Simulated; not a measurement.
# Ga2H4: one molecule under many settings

Aim: run Ga2H4 under a spread of inputs, and see what each costs and gives.

Program: an electronic-structure code, Gaussian basis. Level of theory: the settings change from run to run. These are calculated values, not measurements.

## 1. The geometry

An earlier PBE0-D4 in a triple-zeta def2 set relaxation fixed the geometry.

SMILES `[GaH2][GaH2]`, 6 atoms, charge 0, spin multiplicity 1.

Atoms are counted from 1 here; the program's logs count them from 0.

Bond lengths: Ga1–Ga2 2.459 Å, Ga1–H3 1.578 Å, Ga1–H4 1.578 Å, Ga2–H5 1.578 Å, Ga2–H6 1.578 Å. Angles: Ga2–Ga1–H3 122.1°, Ga2–Ga1–H4 122.1°, H3–Ga1–H4 115.8°, Ga1–Ga2–H5 122.0°, Ga1–Ga2–H6 122.2°, H5–Ga2–H6 115.8°.

## 2. wB97M-V/cc-pVTZ

This run has unrestricted orbitals.

in.yaml reads:

```yaml
crystal:
  periodic: [false, false, false]
  atoms:
    - {symbol: Ga, position_ang: [-0.283426, -1.200174, -0.117568]}
    - {symbol: Ga, position_ang: [0.296687, 1.178921, 0.103063]}
    - {symbol: H, position_ang: [0.450964, -2.323104, 0.712732]}
    - {symbol: H, position_ang: [-1.412658, -1.700694, -1.099416]}
    - {symbol: H, position_ang: [1.401266, 1.858157, -0.796077]}
    - {symbol: H, position_ang: [-0.410634, 2.122793, 1.151064]}
basis:
  gaussian: {orbitals: cc-pVTZ}
magnetization: {spin_polarized: true, initial_magnetization: 0}
hamiltonian: {xc: {name: wB97M-V}}
output: {forces: true}
```

The run is started by

```console
$ dft run in.yaml --threads 2 --pin off --events-out ev --progress --plain --max-ram 4352MiB
```

What it wrote (excerpt; [...] marks lines left out):

```text
Functional definition: wB97M-V
  name "wB97M-V"
  cite "Mardirossian & Head-Gordon, J. Chem. Phys. 144, 214110 (2016) doi:10.1063/1.4952647"
  cite "Becke, J. Chem. Phys. 107, 8554 (1997) doi:10.1063/1.475007"
  cite "Vydrov & Van Voorhis, J. Chem. Phys. 133, 244103 (2010) doi:10.1063/1.3521275"
  # Of w^i u^j: cxij and so on, Table III.
[...]
  gx(w, u) = 1 - cx + cx01*u + cx10*w
  gss(w, u) = css00 + css04*u^4 + css10*w + css20*w^2 + css43*w^4*u^3
  gos(w, u) = cos00 + cos10*w + (cos20 + cos21*u)*w^2 + (cos60 + cos61*u)*w^6
[...]
      + integral(e_c_pw_mod_opposite_spin*gos(b97_w_opposite, b97_u_opposite)) + vv10(b, c)
1000 factors; their error is unknown
247 factors; integrals over basis functions are off by at most 6.1e-6 eV
[...]
mean field -104816.13219549 eV, -3851.9218112581 hartree, gradient 2.6e-5 eV, S^2 0.000000; 0 other end points of the search recorded, 0 dependent functions left out
[...]
reference -104816.13225312 eV, -3851.9218133759 hartree; 33, 33 occupied and 109, 109 virtual orbitals, 1000 factors
Total energy: -104816.13225312 eV, -3851.9218133759 hartree
Atom 0 at    -0.283426    -1.200174    -0.117568 Å, force    -0.016438    -0.067673    -0.006303 eV/Å
Atom 1 at     0.296687     1.178921     0.103063 Å, force     0.017510     0.067542     0.004918 eV/Å
Atom 2 at     0.450964    -2.323104     0.712732 Å, force    -0.066120     0.102001    -0.074279 eV/Å
Atom 3 at    -1.412658    -1.700694    -1.099416 Å, force     0.101774     0.046062     0.088536 eV/Å
Atom 4 at     1.401266     1.858157    -0.796077 Å, force    -0.099867    -0.061560     0.081096 eV/Å
Atom 5 at    -0.410634     2.122793     1.151064 Å, force     0.063141    -0.086372    -0.093968 eV/Å
Dipole moment:    -0.000436     0.000062     0.000487 e Å
```

Run time: 15 s. Hardware: 2 threads of Arm Neoverse V2, shared host; peak memory 0.66 GiB.

Largest force 0.143 eV/Å, dipole 0.00 D, ⟨S²⟩ 0.000.

## 3. PBE0/def2-TZVPD

Set apart from the defaults: D3(BJ) dispersion, high accuracy.

Changes to in.yaml since step 2:

```diff
@@ -10,5 +10,5 @@
 basis:
-  gaussian: {orbitals: cc-pVTZ}
-magnetization: {spin_polarized: true, initial_magnetization: 0}
-hamiltonian: {xc: {name: wB97M-V}}
+  gaussian: {orbitals: def2-TZVPD}
+hamiltonian: {xc: {name: PBE0}, dispersion: d3bj}
+accuracy: high
 output: {forces: true}
```

Same command.

What it wrote (excerpt; [...] marks lines left out):

```text
Functional definition: PBE0
  name "PBE0"
  cite "Adamo & Barone, J. Chem. Phys. 110, 6158 (1999) doi:10.1063/1.478522"
  cite "Perdew, Burke & Ernzerhof, Phys. Rev. Lett. 77, 3865 (1996) doi:10.1103/PhysRevLett.77.3865"
  parent pbe
[...]
2303 factors; integrals over basis functions are off by at most 4.4e-9 eV
[...]
mean field -104806.36452136 eV, -3851.5628558546 hartree, gradient 2.6e-8 eV, S^2 0.000000; 0 other end points of the search recorded, 0 dependent functions left out
[...]
reference -104806.36452573 eV, -3851.5628560151 hartree; 33, 33 occupied and 111, 111 virtual orbitals, 2303 factors
Total energy: -104806.43455975 eV, -3851.5654297180 hartree
Atom 0 at    -0.283426    -1.200174    -0.117568 Å, force     0.001448     0.006104     0.000640 eV/Å
Atom 1 at     0.296687     1.178921     0.103063 Å, force    -0.000639    -0.006197    -0.001732 eV/Å
Atom 2 at     0.450964    -2.323104     0.712732 Å, force     0.002702    -0.006150     0.003927 eV/Å
Atom 3 at    -1.412658    -1.700694    -1.099416 Å, force    -0.005329    -0.003327    -0.004411 eV/Å
Atom 4 at     1.401266     1.858157    -0.796077 Å, force     0.004912     0.004650    -0.003632 eV/Å
Atom 5 at    -0.410634     2.122793     1.151064 Å, force    -0.003094     0.004920     0.005210 eV/Å
Dipole moment:    -0.000411     0.000058     0.000460 e Å
```

Run time: 10 s. Hardware: 2 threads of Arm Neoverse V2, shared host; peak memory 0.6 GiB.

Largest force 0.008 eV/Å, dipole 0.00 D.

## 4. BLYP/def2-SVPD

Options: charge +1, multiplicity 2, D4 dispersion.

Changes to in.yaml since step 3:

```diff
@@ -10,5 +10,6 @@
 basis:
-  gaussian: {orbitals: def2-TZVPD}
-hamiltonian: {xc: {name: PBE0}, dispersion: d3bj}
-accuracy: high
+  gaussian: {orbitals: def2-SVPD}
+total_charge: 1
+magnetization: {spin_polarized: true, initial_magnetization: 1}
+hamiltonian: {xc: {name: BLYP}, dispersion: d4}
 output: {forces: true}
```

Same command.

What it wrote (excerpt; [...] marks lines left out):

```text
Functional definition: BLYP
  name "BLYP"
  cite "Becke, Phys. Rev. A 38, 3098 (1988) doi:10.1103/PhysRevA.38.3098"
  cite "Lee, Yang & Parr, Phys. Rev. B 37, 785 (1988) doi:10.1103/PhysRevB.37.785"
[...]
1086 factors; their error is unknown
[...]
mean field -104801.37468231 eV, -3851.3794826516 hartree, gradient 5.6e-5 eV, S^2 0.752220; 2 other end points of the search recorded, 0 dependent functions left out
[...]
reference -104801.37504155 eV, -3851.3794958535 hartree; 33, 32 occupied and 75, 76 virtual orbitals, 1086 factors
Total energy: -104801.53840059 eV, -3851.3854991877 hartree
Atom 0 at    -0.283426    -1.200174    -0.117568 Å, force    -0.509177    -2.093623    -0.195625 eV/Å
Atom 1 at     0.296687     1.178921     0.103063 Å, force     0.510156     2.093509     0.194322 eV/Å
Atom 2 at     0.450964    -2.323104     0.712732 Å, force     0.447467     0.392488     0.364033 eV/Å
Atom 3 at    -1.412658    -1.700694    -1.099416 Å, force    -0.203913     0.610152    -0.269980 eV/Å
Atom 4 at     1.401266     1.858157    -0.796077 Å, force     0.194380    -0.547468    -0.386969 eV/Å
Atom 5 at    -0.410634     2.122793     1.151064 Å, force    -0.438913    -0.455059     0.294218 eV/Å
Dipole moment:    -0.000046     0.000005     0.000070 e Å
```

It took 4.8 s on 2 threads of Arm Neoverse V2, shared host.

Largest force 2.164 eV/Å, ⟨S²⟩ 0.752.

## 5. PBE0-DH/6-31G*

Options: multiplicity 3.

Changes to in.yaml since step 4:

```diff
@@ -10,6 +10,5 @@
 basis:
-  gaussian: {orbitals: def2-SVPD}
-total_charge: 1
-magnetization: {spin_polarized: true, initial_magnetization: 1}
-hamiltonian: {xc: {name: BLYP}, dispersion: d4}
+  gaussian: {orbitals: "6-31G*"}
+magnetization: {spin_polarized: true, initial_magnetization: 2}
+hamiltonian: {xc: {name: PBE0-DH}}
 output: {forces: true}
```

The command is unchanged.

What it wrote (excerpt; [...] marks lines left out):

```text
Functional definition: PBE0-DH
  name "PBE0-DH"
  cite "Brémond & Adamo, J. Chem. Phys. 135, 024106 (2011) doi:10.1063/1.3604569"
  cite "Perdew, Burke & Ernzerhof, Phys. Rev. Lett. 77, 3865 (1996) doi:10.1103/PhysRevLett.77.3865"
[...]
750 factors; integrals over basis functions are off by at most 4.5e-4 eV
[...]
mean field -104779.91342404 eV, -3850.5907959574 hartree, gradient 3.6e-7 eV, S^2 2.003613; 2 other end points of the search recorded, 0 dependent functions left out
18 core orbitals not correlated: weight in the atoms' cores, before any rotation towards them, 1.000 or more for the frozen orbitals, at most 0.000 for the correlated occupied ones
reference -104779.91345439 eV, -3850.5907970726 hartree; 16, 14 occupied and 44, 46 virtual orbitals, 750 factors
second order -16.37991845 eV of doubles, -0.00000000 eV of singles
[...]
Total energy: -104781.96094419 eV, -3850.6660409351 hartree
Atom 0 at    -0.283426    -1.200174    -0.117568 Å, force    -0.435925    -1.788733    -0.167097 eV/Å
Atom 1 at     0.296687     1.178921     0.103063 Å, force     0.436996     1.788745     0.164228 eV/Å
Atom 2 at     0.450964    -2.323104     0.712732 Å, force     0.593817     0.427518    -0.106541 eV/Å
Atom 3 at    -1.412658    -1.700694    -1.099416 Å, force    -0.337852     0.625233     0.205071 eV/Å
Atom 4 at     1.401266     1.858157    -0.796077 Å, force     0.340963    -0.652319     0.073718 eV/Å
Atom 5 at    -0.410634     2.122793     1.151064 Å, force    -0.597999    -0.400445    -0.169379 eV/Å
Dipole moment:    -0.000129     0.000025     0.000049 e Å
```

Run time: 15 s. Hardware: 2 threads of Arm Neoverse V2, shared host.

Largest force 1.849 eV/Å, dipole 0.00 D, ⟨S²⟩ 2.004.

## 6. r2SCAN0/def2-TZVPP

Set apart from the defaults: high accuracy, the search for lower states set to full.

Changes to in.yaml since step 5:

```diff
@@ -10,5 +10,5 @@
 basis:
-  gaussian: {orbitals: "6-31G*"}
-magnetization: {spin_polarized: true, initial_magnetization: 2}
-hamiltonian: {xc: {name: PBE0-DH}}
-output: {forces: true}
+  gaussian: {orbitals: def2-TZVPP}
+hamiltonian: {xc: {name: r2SCAN0}}
+accuracy: high
+scf: {lower_state_search: full}
```

The command is unchanged.

What it wrote (excerpt; [...] marks lines left out):

```text
Functional definition: r2SCAN0
  name "r2SCAN0"
  cite "Bursch, Neugebauer, Ehlert & Grimme, J. Chem. Phys. 156, 134105 (2022) doi:10.1063/5.0086040"
  cite "Furness, Kaplan, Ning, Perdew & Sun, J. Phys. Chem. Lett. 11, 8208 (2020) doi:10.1021/acs.jpclett.0c02405"
  cite "Furness, Kaplan, Ning, Perdew & Sun, J. Phys. Chem. Lett. 11, 9248 (2020) doi:10.1021/acs.jpclett.0c03077"
  parent r2scan
[...]
2451 factors; integrals over basis functions are off by at most 4.4e-9 eV
[...]
mean field -104818.18434743 eV, -3851.9972264510 hartree, gradient 2.1e-8 eV, S^2 0.000000; 0 other end points of the search recorded, 0 dependent functions left out
reference -104818.18434814 eV, -3851.9972264770 hartree; 33, 33 occupied and 119, 119 virtual orbitals, 2451 factors
Total energy: -104818.18434814 eV, -3851.9972264770 hartree
```

Wall time 14 s (2 threads of Arm Neoverse V2, shared host); peak memory 0.68 GiB.

## 7. BHLYP/def2-mTZVPP

Changes to in.yaml since step 6:

```diff
@@ -10,5 +10,4 @@
 basis:
-  gaussian: {orbitals: def2-TZVPP}
-hamiltonian: {xc: {name: r2SCAN0}}
-accuracy: high
-scf: {lower_state_search: full}
+  gaussian: {orbitals: def2-mTZVPP}
+hamiltonian: {xc: {name: BHLYP}}
+output: {forces: true}
```

Launched as before.

What it wrote (excerpt; [...] marks lines left out):

```text
Functional definition: BHLYP
  name "BHLYP"
  cite "Becke, J. Chem. Phys. 98, 1372 (1993) doi:10.1063/1.464304"
  cite "Becke, Phys. Rev. A 38, 3098 (1988) doi:10.1103/PhysRevA.38.3098"
  cite "Lee, Yang & Parr, Phys. Rev. B 37, 785 (1988) doi:10.1103/PhysRevB.37.785"
[...]
858 factors; integrals over basis functions are off by at most 6.7e-4 eV
[...]
mean field -104818.70201233 eV, -3852.0162502852 hartree, gradient 5.1e-5 eV, S^2 0.000000; 0 other end points of the search recorded, 0 dependent functions left out
[...]
reference -104818.70219321 eV, -3852.0162569324 hartree; 33, 33 occupied and 59, 59 virtual orbitals, 858 factors
Total energy: -104818.70219321 eV, -3852.0162569324 hartree
Atom 0 at    -0.283426    -1.200174    -0.117568 Å, force    -0.052460    -0.215038    -0.019871 eV/Å
Atom 1 at     0.296687     1.178921     0.103063 Å, force     0.053499     0.214911     0.018519 eV/Å
Atom 2 at     0.450964    -2.323104     0.712732 Å, force    -0.057232     0.061872    -0.060723 eV/Å
Atom 3 at    -1.412658    -1.700694    -1.099416 Å, force     0.076182     0.017452     0.068547 eV/Å
Atom 4 at     1.401266     1.858157    -0.796077 Å, force    -0.074737    -0.029640     0.066275 eV/Å
Atom 5 at    -0.410634     2.122793     1.151064 Å, force     0.054748    -0.049557    -0.072746 eV/Å
Dipole moment:    -0.000383     0.000054     0.000432 e Å
```

Run time: 1.6 s. Hardware: 2 threads of Arm Neoverse V2, shared host.

Largest force 0.222 eV/Å, dipole 0.00 D.

## 8. CCSD/6-31G*

This run has charge -1, multiplicity 2, atoms shaken by 0.08 Å, relativity set to none, 1 DIIS vectors.

in.yaml reads:

```yaml
crystal:
  periodic: [false, false, false]
  atoms:
    - {symbol: Ga, position_ang: [-0.410226, -1.285067, -0.112888]}
    - {symbol: Ga, position_ang: [0.240287, 1.094852, 0.143452]}
    - {symbol: H, position_ang: [0.376833, -2.354751, 0.767783]}
    - {symbol: H, position_ang: [-1.409204, -1.658442, -1.138382]}
    - {symbol: H, position_ang: [1.335026, 1.756814, -0.814083]}
    - {symbol: H, position_ang: [-0.358359, 2.107520, 1.198053]}
basis:
  gaussian: {orbitals: "6-31G*"}
total_charge: -1
magnetization: {spin_polarized: true, initial_magnetization: 1}
hamiltonian: {xc: {name: HF}, pseudopotentials: {relativity: none}}
correlation: {method: ccsd, diis_vectors: 1}
```

Same command.

What it wrote (excerpt; [...] marks lines left out):

```text
Functional definition: HF
  name "HF"
  cite "Fock, Z. Phys. 61, 126 (1930) doi:10.1007/BF01340294"
  parent pbe
[...]
750 factors; integrals over basis functions are off by at most 4.4e-4 eV
[...]
mean field -104715.08467535 eV, -3848.2083833856 hartree, gradient 6.6e-6 eV, S^2 0.762981; 11 other end points of the search recorded, 0 dependent functions left out
determinant -104715.08467535 eV, -3848.2083833856 hartree, with singles and doubles -104728.47069951 eV, -3848.7003106999 hartree
determinant -104714.93013058 eV, -3848.2027039698 hartree, with singles and doubles -104728.33994729 eV, -3848.6955056445 hartree
determinant -104714.90833986 eV, -3848.2019031756 hartree, with singles and doubles -104728.40557222 eV, -3848.6979173161 hartree
determinant -104714.74222040 eV, -3848.1957983981 hartree, with singles and doubles -104728.25623492 eV, -3848.6924292715 hartree
[...]
determinant -104715.08467535 eV, -3848.2083833856 hartree, with singles and doubles -104728.47818230 eV, -3848.7005856875 hartree
determinant -104714.93013058 eV, -3848.2027039698 hartree, with singles and doubles -104728.26768142 eV, -3848.6928499228 hartree
determinant -104714.90833986 eV, -3848.2019031756 hartree, with singles and doubles -104728.45497989 eV, -3848.6997330144 hartree
determinant -104714.74222040 eV, -3848.1957983981 hartree, with singles and doubles -104728.24446103 eV, -3848.6919965890 hartree
18 core orbitals not correlated: weight in the atoms' cores, before any rotation towards them, 1.000 or more for the frozen orbitals, at most 0.000 for the correlated occupied ones
reference -104715.08467535 eV, -3848.2083833856 hartree; 16, 15 occupied and 44, 45 virtual orbitals, 750 factors
second order -13.58821871 eV of doubles, -0.00000000 eV of singles
cycle   1  -13.39350752 eV  change   -5.7e-7 eV  update   3.8e-6
Total energy: -104728.47818287 eV, -3848.7005857084 hartree
```

It took 48 s on 2 threads of Arm Neoverse V2, shared host; peak memory 0.4 GiB.

⟨S²⟩ 0.763, T1 0.029.

## 9. SPW92/cc-pVTZ

This run has finite nuclei, a point charge of 0.50 e beside it, high accuracy.

in.yaml reads:

```yaml
crystal:
  periodic: [false, false, false]
  atoms:
    - {symbol: Ga, position_ang: [-0.283426, -1.200174, -0.117568]}
    - {symbol: Ga, position_ang: [0.296687, 1.178921, 0.103063]}
    - {symbol: H, position_ang: [0.450964, -2.323104, 0.712732]}
    - {symbol: H, position_ang: [-1.412658, -1.700694, -1.099416]}
    - {symbol: H, position_ang: [1.401266, 1.858157, -0.796077]}
    - {symbol: H, position_ang: [-0.410634, 2.122793, 1.151064]}
basis:
  gaussian: {orbitals: cc-pVTZ, nuclear_model: gaussian, point_charges: [{charge: 0.50, position_ang: [4.579, -0.921, 0.549]}]}
hamiltonian: {xc: {name: SPW92}}
accuracy: high
```

The command is unchanged.

What it wrote:

```text
Functional definition: SPW92
  name "SPW92"
  cite "Dirac, Proc. Camb. Phil. Soc. 26, 376 (1930) doi:10.1017/S0305004100016108"
  cite "Slater, Phys. Rev. 81, 385 (1951) doi:10.1103/PhysRev.81.385"
  cite "Perdew & Wang, Phys. Rev. B 45, 13244 (1992) doi:10.1103/PhysRevB.45.13244"
  exchange = slater_x
  correlation = pw_c
2338 factors; integrals over basis functions are off by at most 4.0e-9 eV
mean field evaluation 1: about -104653.1270 eV, gradient 4.1e1 eV
mean field evaluation 2: about -104652.7172 eV, gradient 4.7e1 eV
mean field evaluation 4: about -104655.6470 eV, gradient 3.6e-1 eV
mean field evaluation 8: about -104655.6321 eV, gradient 3.0e-2 eV
mean field evaluation 16: about -104655.6321 eV, gradient 2.3e-6 eV
mean field -104655.63208810 eV, -3846.0235411023 hartree, gradient 7.4e-9 eV, S^2 0.000000; 0 other end points of the search recorded, 0 dependent functions left out
reference -104655.63209198 eV, -3846.0235412449 hartree; 33, 33 occupied and 109, 109 virtual orbitals, 2338 factors
Total energy: -104655.63209198 eV, -3846.0235412449 hartree
```

It took 4.9 s on 2 threads of Arm Neoverse V2, shared host; peak memory 0.4 GiB.

## 10. PBE/x2c-TZVPPall

Options: atoms shaken by 0.03 Å, a point charge of 2.00 e beside it, D3(BJ) dispersion, the search for lower states set to off.

in.yaml reads:

```yaml
crystal:
  periodic: [false, false, false]
  atoms:
    - {symbol: Ga, position_ang: [-0.261605, -1.183058, -0.172524]}
    - {symbol: Ga, position_ang: [0.340168, 1.215750, 0.083829]}
    - {symbol: H, position_ang: [0.465591, -2.300301, 0.758675]}
    - {symbol: H, position_ang: [-1.408350, -1.738718, -1.129508]}
    - {symbol: H, position_ang: [1.419096, 1.850862, -0.817527]}
    - {symbol: H, position_ang: [-0.371260, 2.100814, 1.112464]}
basis:
  gaussian: {orbitals: x2c-TZVPPall, point_charges: [{charge: 2.00, position_ang: [6.072, 0.995, -0.672]}]}
hamiltonian: {xc: {name: PBE}, dispersion: d3bj}
scf: {lower_state_search: off}
```

Launched as before.

What it wrote (excerpt; [...] marks lines left out):

```text
Functional definition: PBE
  name "PBE"
  cite "Perdew, Burke & Ernzerhof, Phys. Rev. Lett. 77, 3865 (1996) doi:10.1103/PhysRevLett.77.3865"
  parent pbe
[...]
960 factors; their error is unknown
[...]
mean field -105840.34806515 eV, -3889.5610502297 hartree, gradient 3.9e-6 eV, S^2 0.000000; 0 other end points of the search recorded, 0 dependent functions left out
reference -105840.34810940 eV, -3889.5610518558 hartree; 33, 33 occupied and 119, 119 virtual orbitals, 960 factors
Total energy: -105840.42200124 eV, -3889.5637673309 hartree
Relativity: scalar
Checks for a lower state left out: stability, starts, cluster_reference, orbital_swaps, neighbouring_geometries, increment
```

Run time: 1 s. Hardware: 2 threads of Arm Neoverse V2, shared host.

## 11. The runs in one table

| level | charge | multiplicity | geometry | functions | energy (eV) | time |
| --- | --- | --- | --- | --- | --- | --- |
| wB97M-V/cc-pVTZ | 0 | 1 | relaxed | 142 | -104816.132 | 15 s |
| PBE0/def2-TZVPD | 0 | 1 | relaxed | 144 | -104806.435 | 10 s |
| BLYP/def2-SVPD | 1 | 2 | relaxed | 108 | -104801.538 | 4.8 s |
| PBE0-DH/6-31G* | 0 | 3 | relaxed | 78 | -104781.961 | 15 s |
| r2SCAN0/def2-TZVPP | 0 | 1 | relaxed | 152 | -104818.184 | 14 s |
| BHLYP/def2-mTZVPP | 0 | 1 | relaxed | 92 | -104818.702 | 1.6 s |
| CCSD/6-31G* | -1 | 2 | shaken | 78 | -104728.478 | 48 s |
| SPW92/cc-pVTZ | 0 | 1 | relaxed, point charge | 142 | -104655.632 | 4.9 s |
| PBE/x2c-TZVPPall | 0 | 1 | shaken, point charge | 152 | -105840.422 | 1 s |

## 12. Results

```
                                         quantity                  value
                                             runs                      9
                                         quickest  PBE/x2c-TZVPPall, 1 s
                                          slowest      CCSD/6-31G*, 48 s
spread of total energies, same state and geometry                12.3 eV
                  dipole, same state and geometry         0.00 to 0.00 D
```

In words: Run time spans a factor of 48, from PBE/x2c-TZVPPall to CCSD/6-31G*. The jobs differ in tasks and options as well as level. The totals spread over 12 eV; they can't be compared across methods or bases. At the PBE0-D4/def2-TZVP geometry and in the same state, runs without warnings or point charges leave forces up to 0.22 eV/Å (BHLYP/def2-mTZVPP).
